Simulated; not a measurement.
# TiZn: candidate structures, part 3 of 4

2 trial structures of TiZn are relaxed, then compared.

DFT PBE, scalar-relativistic, plane waves, PAW. Earlier steps stand in the parts before.

## (8) Coarse relaxation (candidate B)

Input file input.yaml:

```yaml
crystal:
  lattice:
    - [9.5260192912, 0.0, 0.0]
    - [0.0, 3.3304569361, 0.0]
    - [0.0, 0.0, 3.9235520069]
  atoms:
    - { symbol: Ti, position: [0.121, 0.25, 0.106] }
    - { symbol: Ti, position: [0.879, 0.75, 0.894] }
    - { symbol: Ti, position: [0.379, 0.75, 0.606] }
    - { symbol: Ti, position: [0.621, 0.25, 0.394] }
    - { symbol: Zn, position: [0.852, 0.25, 0.503] }
    - { symbol: Zn, position: [0.148, 0.75, 0.497] }
    - { symbol: Zn, position: [0.648, 0.75, 0.003] }
    - { symbol: Zn, position: [0.352, 0.25, 0.997] }
basis:
  ecutwfc: 420
kpoints:
  mp_grid: { grid: [2, 6, 4] }
hamiltonian:
  xc: pbe
scf:
  occupations: { method: gaussian, width: 0.1 }
  lower_state_search: "off"
output:
  forces: true
  stress: true
  eigenvalues: true
relax:
  adjacent_minimum: "off"
  f_tol: 0.04
  max_steps: 70
  cell: { stress_tol: 0.4 }
```

Launch:

```console
> dft run input.yaml --threads 1 --pin off --max-ram 2560MiB --backend cpu --events-out ev --progress --plain --runs-dir out
```

Log:

```text
Warning: RAYON_NUM_THREADS=1 ignored (pool sized by the plan → 1); use --threads N
Engine: dft, x86_64-unknown-linux-gnu
Pseudopotentials: kind: paw
Pseudopotential: Ti, paw, valence charge 12, recommended cutoff 420 eV (normal), Ti.paw
Pseudopotential: Zn, paw, valence charge 12, recommended cutoff 420 eV (normal), Zn.paw
Functional definition: PBE
  parameter kappa = 0.804
  parameter beta = 0.06672455060314922
  exchange = pbe_x(kappa = kappa, mu = beta*pi^2/3)
  correlation = pbe_c(beta = beta)
Crystal: 8 atoms, lattice volume = 124.479 Å³
Basis set: ecut = 420 eV, 2445 PW (Γ), exchange–correlation on 128×48×54 points (8 copies of the dense FFT grid, shifted against one another)
Bands: 58, of which v1, the nominal top of the filled ones, is band 48 counted from 1 (47 counted from 0)
Symmetry: 8 space group operations
Space group: Pnma (ITA 62), of the structure as read, at distance tolerance 5.0e-5 Å
k-points: 24 of 48
Non-local potential: Ti, projectors of the file, l = 0: 3, l = 1: 2, l = 2: 3, l = 3: 1
Non-local potential: Zn, projectors of the file, l = 0: 2, l = 1: 2, l = 2: 3, l = 3: 1
PAW form: soft (Blöchl's): semilocal exchange-correlation on the pseudo side does not see the compensation charge
PAW one-centre angular grid: Ti, 590 points (default); XC on 64 Gauss nodes
PAW one-centre angular grid: Zn, 590 points (default); XC on 64 Gauss nodes
Initial density: superposition of atomic densities (neutral atoms: chi_scale 0, normalization atom), corrected by the library's trained network
Initial wavefunctions: pseudopotential atomic-orbital guess
Functional: x = pbe(κ = 0.804, μ = 0.2195149727645171), c = pbe(β = 0.06672455060314922)
SCF iter   1: F=—  HF=-23268.271124 eV  |F-HF|=—  |Δ(HF+E_count)|=         —  Δρ=5.77e-3  dr2=4.98e-2  ethr=1.77e-3  ⟨swp⟩=5.8  Hψ=5470  notcnv=0
preconditioner: auto → Kerker (q_TF=auto, 2.613 Å⁻¹)  [metal: Δε(μ)=0.034 eV  Ē_g=6.863 eV  σ=0.100 eV  W_gap=0.19  n_scr=42 (ndim 8)  ℏωp=26.6 eV  f_vac=0.000  D(μ)=7.47/eV (n_scr^D=78)]
SCF iter   2: F=—  HF=-23268.263852 eV  |F-HF|=—  |Δ(HF+E_count)|=   7.27e-3  Δρ=3.19e-3  dr2=1.69e-2  ethr=5.19e-5  ⟨swp⟩=1.5  Hψ=1628  notcnv=0
SCF iter   3: F=—  HF=-23268.260940 eV  |F-HF|=—  |Δ(HF+E_count)|=   2.91e-3  Δρ=8.01e-4  dr2=1.55e-3  ethr=1.76e-5  ⟨swp⟩=2.0  Hψ=1596  notcnv=0
SCF iter   4: F=—  HF=-23268.260615 eV  |F-HF|=—  |Δ(HF+E_count)|=   3.25e-4  Δρ=2.69e-4  dr2=1.07e-4  ethr=1.61e-6  ⟨swp⟩=2.2  Hψ=1878  notcnv=0
SCF iter   5: F=—  HF=-23268.260612 eV  |F-HF|=—  |Δ(HF+E_count)|=   3.33e-6  Δρ=1.95e-4  dr2=3.14e-5  ethr=1.12e-7  ⟨swp⟩=2.0  Hψ=2104  notcnv=0
SCF iter   6: F=—  HF=-23268.260418 eV  |F-HF|=—  |Δ(HF+E_count)|=   1.94e-4  Δρ=5.94e-5  dr2=3.77e-6  ethr=3.27e-8  ⟨swp⟩=2.0  Hψ=1940  notcnv=0
SCF iter   7: F=—  HF=-23268.260418 eV  |F-HF|=—  |Δ(HF+E_count)|=   2.02e-7  Δρ=1.54e-5  dr2=3.76e-7  ethr=3.93e-9  ⟨swp⟩=2.0  Hψ=2052  notcnv=0
SCF iter   8: F=-23268.260418 eV  HF=-23268.260418 eV  |F-HF|=9.07e-9  |Δ(HF+E_count)|=   4.37e-8  Δρ=3.65e-6  dr2=2.00e-8  ethr=1.04e-10  ⟨swp⟩=8.5  Hψ=5559  notcnv=0
SCF 1 converged in 8 iterations: F = -23268.260418 eV  dr2 = 2.00e-8
relax step   1: F+E_penalty+E_count = -23268.26041774 eV  Δ(F+E_penalty+E_count) = +0.000e0 eV  max|allowed force component| = 3.475e0 eV/Å  Δτ_max = 0.0000 Å  P = +22.645 GPa  Ω = 124.479 Å³  (8 SCF iters, dr2 threshold 1.00e-7 eV, accepted)
Crystal: 8 atoms, lattice volume = 122.892 Å³
Basis set: ecut = 420 eV, 2421 PW (Γ), exchange–correlation on 128×48×54 points (8 copies of the dense FFT grid, shifted against one another)
Initial density: handed on by an earlier stage of this run
Initial wavefunctions: those handed on with the density
iter 1 solved again at ethr=5.95e-4 eV; its pass at ethr=3.10e-3 eV (dr2=5.71e-1 eV) is discarded
SCF iter   1: F=—  HF=-23272.158357 eV  |F-HF|=—  |Δ(HF+E_count)|=         —  Δρ=2.05e-2  dr2=5.71e-1  ethr=5.95e-4  ⟨swp⟩=1.0  Hψ=7812  notcnv=0
preconditioner: auto → Kerker (q_TF=auto, 2.618 Å⁻¹)  [metal: Δε(μ)=0.060 eV  Ē_g=6.691 eV  σ=0.100 eV  W_gap=0.32  n_scr=42 (ndim 8)  ℏωp=26.8 eV  f_vac=0.000  D(μ)=6.06/eV (n_scr^D=56)]
SCF iter   2: F=—  HF=-23272.056803 eV  |F-HF|=—  |Δ(HF+E_count)|=   1.02e-1  Δρ=1.20e-2  dr2=2.69e-1  ethr=5.95e-4  ⟨swp⟩=2.0  Hψ=1595  notcnv=0
SCF iter   3: F=—  HF=-23271.988315 eV  |F-HF|=—  |Δ(HF+E_count)|=   6.85e-2  Δρ=3.25e-3  dr2=1.16e-2  ethr=2.80e-4  ⟨swp⟩=3.0  Hψ=2536  notcnv=0
SCF iter   4: F=—  HF=-23271.985074 eV  |F-HF|=—  |Δ(HF+E_count)|=   3.24e-3  Δρ=1.85e-3  dr2=3.68e-3  ethr=1.21e-5  ⟨swp⟩=2.0  Hψ=2209  notcnv=0
SCF iter   5: F=—  HF=-23271.983805 eV  |F-HF|=—  |Δ(HF+E_count)|=   1.27e-3  Δρ=7.02e-4  dr2=8.26e-4  ethr=3.83e-6  ⟨swp⟩=2.0  Hψ=2026  notcnv=0
SCF iter   6: F=—  HF=-23271.983583 eV  |F-HF|=—  |Δ(HF+E_count)|=   2.23e-4  Δρ=1.89e-4  dr2=6.94e-5  ethr=8.60e-7  ⟨swp⟩=2.0  Hψ=2088  notcnv=0
SCF iter   7: F=—  HF=-23271.983507 eV  |F-HF|=—  |Δ(HF+E_count)|=   7.51e-5  Δρ=4.09e-5  dr2=2.69e-6  ethr=7.23e-8  ⟨swp⟩=2.0  Hψ=2102  notcnv=0
SCF iter   8: F=-23271.983507 eV  HF=-23271.983507 eV  |F-HF|=9.63e-8  |Δ(HF+E_count)|=   4.39e-7  Δρ=1.22e-5  dr2=1.67e-7  ethr=8.33e-10  ⟨swp⟩=9.8  Hψ=7036  notcnv=0
SCF 2 converged in 8 iterations: F = -23271.983507 eV  dr2 = 1.67e-7
relax step   2: F+E_penalty+E_count = -23271.98350692 eV  Δ(F+E_penalty+E_count) = -3.723e0 eV  max|allowed force component| = 1.459e0 eV/Å  Δτ_max = 0.1946 Å  P = +14.688 GPa  Ω = 122.892 Å³  energy of the carried Pulay correction = +6.242e-4 eV  (8 SCF iters, dr2 threshold 8.00e-7 eV, accepted)
Crystal: 8 atoms, lattice volume = 129.937 Å³
Basis set: ecut = 420 eV, 2553 PW (Γ), exchange–correlation on 128×48×54 points (8 copies of the dense FFT grid, shifted against one another)
iter 1 solved again at ethr=5.41e-4 eV; its pass at ethr=3.10e-3 eV (dr2=5.19e-1 eV) is discarded
SCF iter   1: F=—  HF=-23273.814280 eV  |F-HF|=—  |Δ(HF+E_count)|=         —  Δρ=1.93e-2  dr2=5.31e-1  ethr=5.41e-4  ⟨swp⟩=1.0  Hψ=6968  notcnv=0
preconditioner: auto → Kerker (q_TF=auto, 2.594 Å⁻¹)  [metal: Δε(μ)=0.015 eV  Ē_g=6.647 eV  σ=0.100 eV  W_gap=0.08  n_scr=42 (ndim 8)  ℏωp=26.1 eV  f_vac=0.000  D(μ)=8.67/eV (n_scr^D=84)]
SCF iter   2: F=—  HF=-23273.699593 eV  |F-HF|=—  |Δ(HF+E_count)|=   1.15e-1  Δρ=9.53e-3  dr2=1.20e-1  ethr=5.41e-4  ⟨swp⟩=2.1  Hψ=1879  notcnv=0
SCF iter   3: F=—  HF=-23273.669671 eV  |F-HF|=—  |Δ(HF+E_count)|=   2.99e-2  Δρ=3.94e-3  dr2=1.73e-2  ethr=1.25e-4  ⟨swp⟩=2.0  Hψ=2349  notcnv=0  defer=3
SCF iter   4: F=—  HF=-23273.663895 eV  |F-HF|=—  |Δ(HF+E_count)|=   5.78e-3  Δρ=1.43e-3  dr2=1.51e-3  ethr=1.80e-5  ⟨swp⟩=2.0  Hψ=2189  notcnv=0  defer=3
SCF iter   5: F=—  HF=-23273.664126 eV  |F-HF|=—  |Δ(HF+E_count)|=   2.31e-4  Δρ=5.58e-4  dr2=2.73e-4  ethr=1.58e-6  ⟨swp⟩=2.0  Hψ=1877  notcnv=0  defer=3
SCF iter   6: F=—  HF=-23273.663940 eV  |F-HF|=—  |Δ(HF+E_count)|=   1.86e-4  Δρ=1.10e-4  dr2=1.66e-5  ethr=2.84e-7  ⟨swp⟩=2.9  Hψ=2423  notcnv=0  defer=3
SCF iter   7: F=—  HF=-23273.663940 eV  |F-HF|=—  |Δ(HF+E_count)|=   4.63e-7  Δρ=3.56e-5  dr2=1.23e-6  ethr=1.73e-8  ⟨swp⟩=2.0  Hψ=2083  notcnv=0  defer=3
SCF iter   8: F=-23273.663940 eV  HF=-23273.663940 eV  |F-HF|=3.23e-8  |Δ(HF+E_count)|=   1.35e-7  Δρ=6.48e-6  dr2=5.24e-8  ethr=8.33e-10  ⟨swp⟩=9.3  Hψ=6378  notcnv=0
SCF 3 converged in 8 iterations: F = -23273.663940 eV  dr2 = 5.24e-8
relax step   3: F+E_penalty+E_count = -23273.66393956 eV  Δ(F+E_penalty+E_count) = -1.680e0 eV  max|allowed force component| = 7.174e-1 eV/Å  Δτ_max = 0.1968 Å  P = +5.056 GPa  Ω = 129.937 Å³  energy of the carried Pulay correction = -2.088e-3 eV  (8 SCF iters, dr2 threshold 8.00e-7 eV, accepted)
[... from here on, the SCF cycles and remarks between the steps are left out ...]
relax step   4: F+E_penalty+E_count = -23274.40444340 eV  Δ(F+E_penalty+E_count) = -7.405e-1 eV  max|allowed force component| = 5.366e-1 eV/Å  Δτ_max = 0.1954 Å  P = +1.011 GPa  Ω = 132.738 Å³  energy of the carried Pulay correction = -3.124e-3 eV  (8 SCF iters, dr2 threshold 8.00e-7 eV, accepted)
relax step   5: F+E_penalty+E_count = -23274.70633212 eV  Δ(F+E_penalty+E_count) = -3.019e-1 eV  max|allowed force component| = 1.450e-1 eV/Å  Δτ_max = 0.1581 Å  P = +0.125 GPa  Ω = 132.163 Å³  energy of the carried Pulay correction = -2.913e-3 eV  (7 SCF iters, dr2 threshold 8.00e-7 eV, accepted)
relax step   6: F+E_penalty+E_count = -23274.72846357 eV  Δ(F+E_penalty+E_count) = -2.213e-2 eV  max|allowed force component| = 1.323e-1 eV/Å  Δτ_max = 0.0765 Å  P = -0.124 GPa  Ω = 132.321 Å³  energy of the carried Pulay correction = -2.971e-3 eV  (8 SCF iters, dr2 threshold 8.00e-7 eV, accepted)
relax step   7: F+E_penalty+E_count = -23274.74102200 eV  Δ(F+E_penalty+E_count) = -1.256e-2 eV  max|allowed force component| = 1.176e-1 eV/Å  Δτ_max = 0.0278 Å  P = -0.146 GPa  Ω = 132.465 Å³  energy of the carried Pulay correction = -3.024e-3 eV  (7 SCF iters, dr2 threshold 8.00e-7 eV, accepted)
relax step   8: F+E_penalty+E_count = -23274.75474573 eV  Δ(F+E_penalty+E_count) = -1.372e-2 eV  max|allowed force component| = 9.233e-2 eV/Å  Δτ_max = 0.0413 Å  P = +0.113 GPa  Ω = 132.296 Å³  energy of the carried Pulay correction = -2.962e-3 eV  (8 SCF iters, dr2 threshold 8.00e-7 eV, accepted)
relax step   9: F+E_penalty+E_count = -23274.75726030 eV  Δ(F+E_penalty+E_count) = -2.515e-3 eV  max|allowed force component| = 1.598e-2 eV/Å  Δτ_max = 0.0152 Å  P = -0.016 GPa  Ω = 132.312 Å³  energy of the carried Pulay correction = -2.968e-3 eV  (7 SCF iters, dr2 threshold 5.33e-7 eV, accepted)
relax step  10: F+E_penalty+E_count = -23274.77262553 eV  Δ(F+E_penalty+E_count) = -1.537e-2 eV  max|allowed force component| = 1.581e-2 eV/Å  Δτ_max = 0.0000 Å  P = +0.214 GPa  Ω = 132.312 Å³  stress off target by 4.65e-1 GPa  SCF on the basis re-selected at this cell (its energy is not comparable with the rows above)  (6 SCF iters)
relax step  11: F+E_penalty+E_count = -23274.77415256 eV  Δ(F+E_penalty+E_count) = -1.527e-3 eV  max|allowed force component| = 3.200e-3 eV/Å  Δτ_max = 0.0059 Å  P = -0.052 GPa  Ω = 132.688 Å³  energy of the carried Pulay correction = -1.269e-4 eV  (6 SCF iters, dr2 threshold 5.41e-7 eV, accepted)
iter 1 solved again at ethr=2.38e-7 eV; its pass at ethr=3.10e-3 eV (dr2=2.28e-4 eV) is discarded
SCF iter   1: F=—  HF=-23274.774019 eV  |F-HF|=—  |Δ(HF+E_count)|=         —  Δρ=2.48e-4  dr2=1.90e-6  ethr=2.38e-7  ⟨swp⟩=3.0  Hψ=8421  notcnv=0
preconditioner: auto → Kerker (q_TF=auto, 2.585 Å⁻¹)  [metal: Δε(μ)=0.036 eV  Ē_g=6.378 eV  σ=0.100 eV  W_gap=0.20  n_scr=44 (ndim 8)  ℏωp=25.8 eV  f_vac=0.000  D(μ)=9.32/eV (n_scr^D=104)]
SCF iter   2: F=—  HF=-23274.774276 eV  |F-HF|=—  |Δ(HF+E_count)|=   2.57e-4  Δρ=1.26e-4  dr2=5.49e-7  ethr=1.98e-9  ⟨swp⟩=1.9  Hψ=1601  notcnv=0
SCF iter   3: F=—  HF=-23274.774346 eV  |F-HF|=—  |Δ(HF+E_count)|=   7.01e-5  Δρ=8.13e-6  dr2=4.40e-8  ethr=5.72e-10  ⟨swp⟩=2.0  Hψ=1962  notcnv=0
SCF iter   4: F=—  HF=-23274.774346 eV  |F-HF|=—  |Δ(HF+E_count)|=   2.60e-8  Δρ=2.58e-6  dr2=8.06e-9  ethr=4.58e-11  ⟨swp⟩=2.0  Hψ=2150  notcnv=0
iter 5 did not close the SCF: its close was put off for the readings that it lacked (scf_convergence_deferred on its scf_iter line)
SCF iter   5: F=-23274.774346 eV  HF=-23274.774346 eV  |F-HF|=1.19e-9  |Δ(HF+E_count)|=   9.36e-9  Δρ=1.17e-6  dr2=1.83e-9  ethr=8.40e-12  ⟨swp⟩=2.0  Hψ=1951  notcnv=0
SCF iter   6: F=-23274.774346 eV  HF=-23274.774346 eV  |F-HF|=1.46e-11  |Δ(HF+E_count)|=   1.71e-9  Δρ=3.11e-7  dr2=1.11e-10  ethr=1.90e-12  ⟨swp⟩=2.2  Hψ=4471  notcnv=0
SCF 12 converged in 6 iterations: F = -23274.774346 eV  dr2 = 1.11e-10
relax step  12: F+E_penalty+E_count = -23274.77434643 eV  Δ(F+E_penalty+E_count) = -1.939e-4 eV  max|allowed force component| = 3.178e-3 eV/Å  Δτ_max = 0.0000 Å  P = -0.055 GPa  Ω = 132.688 Å³  stress off target by 1.04e-1 GPa  SCF on the basis re-selected at this cell (its energy is not comparable with the rows above)  (6 SCF iters)
basis re-selected at this cell: Δ(F+E_penalty+E_count) = -1.939e-4 eV, ΔP = -0.002 GPa vs the last step (what re-selecting the basis moved, of the pressure what is left beyond the Pulay correction that the steps carried, after the strain that the cell walked since its last selection, with what the two solves' SCF thresholds leave and, on support functions, any second-order correction that the steps lacked; it is no measure of the basis error at this ecutwfc). This SCF's stress stands 1.04e-1 GPa from its target on what of the cell is left free (relax.cell.stress_tol is 4.00e-1 GPa) and its largest allowed force component is 3.18e-3 eV/Å (relax.f_tol is 4.00e-2 eV/Å): within both
SCF converged after 6 iterations
Free energy (F): -23274.774346 eV
Harris-Foulkes:  -23274.774346 eV  (|F-HF|=1.46e-11)
Internal energy: -23274.727761 eV  (E = F + TS)
E sigma→0 (E₀):  -23274.751054 eV
Entropy (-TS):   -0.046585 eV (-5.823 meV/atom)
Fermi energy:    11.688707 eV
--- Per-component energies (eV) ---
  E_band       = -467.983974
  E_kinetic    = 1608.952728
  E_local      = -9712.093104  (includes V_loc(G=0)·N_el)
  E_nonlocal   = 2462.560575
  E_hartree    = 4049.717597
  E_xc         = -942.961107
  E_vxc        = -700.873865  (∫ρ·V_xc dr)
  E_paw        = -11475.465800  (= ΣΔE_a)
  E_vpaw       = -2225.964794  (= ΣTr[D̂ρ^β])
  E_aug_tail   = -0.000999  (compensation charges beyond the density's cutoff)
  E_ewald      = -9265.437651
  E_smearing   = -0.046585  (= −TS)
  E_closure    = -0.000000  (closes the sum)
  Σ components = -23274.774346   (vs F -23274.774346, Δ=0.00e0)
--- Forces (eV/Å), atoms counted from 1 ---
  atom   1  Ti    -0.00194733    -0.00000000     0.00042308
  atom   2  Ti     0.00194733     0.00000000    -0.00042308
  atom   3  Ti     0.00194733    -0.00000000     0.00042308
  atom   4  Ti    -0.00194733     0.00000000    -0.00042308
  atom   5  Zn    -0.00317752     0.00000000    -0.00002787
  atom   6  Zn     0.00317752    -0.00000000     0.00002787
  atom   7  Zn     0.00317752     0.00000000    -0.00002787
  atom   8  Zn    -0.00317752    -0.00000000     0.00002787
  max |Σ_I F_I| component: 8.67e-19 eV/Å
--- Stress (GPa, compression-positive) ---
       -0.104478       0.000000       0.000000
        0.000000      -0.087976      -0.000000
        0.000000      -0.000000       0.027940
  P = ⅓ Tr σ = -0.0548 GPa (-0.548 kbar)
--- Band table (eV; the first three rows and the last of 24) ---
  k-point 0: bands = ["-45.3236", "-45.3194", "-45.2759", "-45.2717", "-21.6800", "-21.6579", "-21.6490", "-21.6339", "-21.6214", "-21.6117", "-21.4381", "-21.4306", "-21.3820", "-21.3554", "-21.3521", "-21.3479", "3.3420", "4.0408", "4.1055", "4.1063", "4.3903", "4.3986", "4.4310", "4.4584", "4.5267", "4.5273", "4.6306", "4.6524", "4.7361", "4.7405", "4.7906", "4.8266", "4.8479", "4.8481", "4.9635", "4.9839", "5.1725", "5.2070", "6.0471", "8.4139", "10.0821", "10.2613", "10.8040", "11.0294", "11.0356", "11.2182", "11.2902", "11.7780", "11.8532", "11.9139", "12.7016", "12.8349", "12.8501", "13.2235", "13.2681", "13.4689", "13.5799", "13.8022"]
  k-point 1: bands = ["-45.3229", "-45.3199", "-45.2752", "-45.2722", "-21.6827", "-21.6696", "-21.6398", "-21.6337", "-21.6227", "-21.6181", "-21.4371", "-21.4318", "-21.3769", "-21.3559", "-21.3545", "-21.3491", "3.7055", "4.1115", "4.1412", "4.1457", "4.4057", "4.4154", "4.4285", "4.5095", "4.6097", "4.6673", "4.6826", "4.7100", "4.7856", "4.8035", "4.8123", "4.8570", "4.8651", "4.8726", "4.9233", "5.1012", "5.1767", "5.2017", "6.5298", "8.6032", "8.7582", "8.7788", "10.1614", "10.8328", "10.8862", "11.0001", "11.8142", "11.8468", "12.0715", "12.3487", "12.6784", "12.7071", "12.8424", "13.0338", "13.1313", "13.1603", "13.4163", "13.5347"]
  k-point 2: bands = ["-45.3213", "-45.3213", "-45.2736", "-45.2736", "-21.6815", "-21.6815", "-21.6291", "-21.6291", "-21.6291", "-21.6291", "-21.4346", "-21.4346", "-21.3658", "-21.3658", "-21.3519", "-21.3519", "4.0972", "4.0972", "4.1782", "4.1782", "4.4194", "4.4194", "4.4723", "4.4723", "4.7092", "4.7092", "4.8053", "4.8053", "4.8461", "4.8461", "4.8899", "4.8899", "4.8929", "4.8929", "5.1884", "5.1884", "5.2809", "5.2809", "7.5781", "7.5781", "7.8265", "7.8265", "10.0422", "10.0422", "10.7179", "10.7179", "11.8726", "11.8726", "12.5325", "12.5325", "12.5673", "12.5673", "12.7322", "12.7322", "13.0084", "13.0084", "13.2929", "13.2929"]
  k-point 23: bands = ["-45.2773", "-45.2773", "-45.2773", "-45.2773", "-21.6564", "-21.6564", "-21.6564", "-21.6564", "-21.6242", "-21.6242", "-21.6242", "-21.6242", "-21.4224", "-21.4224", "-21.4224", "-21.4224", "4.2337", "4.2337", "4.2337", "4.2337", "4.3369", "4.3369", "4.3369", "4.3369", "4.7601", "4.7601", "4.7601", "4.7601", "4.8637", "4.8637", "4.8637", "4.8637", "4.9372", "4.9372", "4.9372", "4.9372", "8.1454", "8.1454", "8.1454", "8.1454", "10.5505", "10.5505", "10.5505", "10.5505", "10.9262", "10.9262", "10.9262", "10.9262", "12.0438", "12.0438", "12.0438", "12.0438", "13.1438", "13.1438", "13.1438", "13.1438", "14.0545", "14.0545"]
--- Relaxed structure (10 steps of the walk, 10 accepted, 2 SCFs on fresh bases) ---
  F+E_penalty+E_count = -23274.77434643 eV   max|allowed force component| = 3.178e-3 eV/Å   (the final SCF, on the basis selected at the relaxed cell)
  cell:  # Å, volume = 132.6877 Å³
    - [9.7383689463723, -9.73836820852419e-33, -6.485325143827879e-32]
    - [-3.6612785053155094e-33, 3.075467058004571, -3.2115849878673327e-35]
    - [-2.671158823599182e-32, -3.783511081585243e-35, 4.430303378810712]
  atoms:
    - { symbol: Ti, position: [0.12377989000077458, 0.25, -5.5739261628759404e-5] }
    - { symbol: Ti, position: [0.876220109999226, 0.7500000000000001, 1.000055739261629] }
    - { symbol: Ti, position: [0.3762201099992256, 0.7500000000000001, 0.49994426073837134] }
    - { symbol: Ti, position: [0.6237798900007747, 0.25, 0.5000557392616288] }
    - { symbol: Zn, position: [0.8971861361979362, 0.25, 0.5000596954286315] }
    - { symbol: Zn, position: [0.10281386380206406, 0.7500000000000001, 0.49994030457136873] }
    - { symbol: Zn, position: [0.602813863802064, 0.7500000000000001, 5.969542863134695e-5] }
    - { symbol: Zn, position: [0.397186136197936, 0.25, 0.9999403045713686] }
```

It took 2.2 min on 1 thread of Intel Xeon at 2.60GHz (Ice Lake), shared host; peak memory 0.55 GiB.

The steps of the relaxation:

| step | E - E(step 1) (eV/cell) | largest force component (eV/Å) | pressure (GPa) | volume (Å³) |
| --- | --- | --- | --- | --- |
| 1 | 0.0000 | 3.4754 | 22.65 | 124.48 |
| 2 | -3.7231 | 1.4593 | 14.69 | 122.89 |
| 3 | -5.4035 | 0.7174 | 5.06 | 129.94 |
| 4 | -6.1440 | 0.5366 | 1.01 | 132.74 |
| 5 | -6.4459 | 0.1450 | 0.13 | 132.16 |
| 6 | -6.4680 | 0.1323 | -0.12 | 132.32 |
| 7 | -6.4806 | 0.1176 | -0.15 | 132.46 |
| 8 | -6.4943 | 0.0923 | 0.11 | 132.30 |
| 9 | -6.4968 | 0.0160 | -0.02 | 132.31 |
| 10 | -6.5122 | 0.0158 | 0.21 | 132.31 |
| 11 | -6.5137 | 0.0032 | -0.05 | 132.69 |
| 12 | -6.5139 | 0.0032 | -0.05 | 132.69 |

Step 1 is the start. Steps 10, 12 each repeat the geometry before them on a plane-wave basis chosen anew, so the energy can jump there without any move.

|  | before | after | change |
| --- | --- | --- | --- |
| a (Å) | 9.526 | 9.738 | +2.2 % |
| b (Å) | 3.330 | 3.075 | -7.7 % |
| c (Å) | 3.924 | 4.430 | +12.9 % |
| volume (Å³/atom) | 15.56 | 16.59 | +6.6 % |
| shortest distance (Å) | 2.242 | 2.525 | +12.6 % |
| space group (0.01 Å) | Pnma | Cmcm | changed |

Forces and stress were held to the start's 8 operations: a distortion of lower symmetry was not tested.

[end of part 3 of 4]
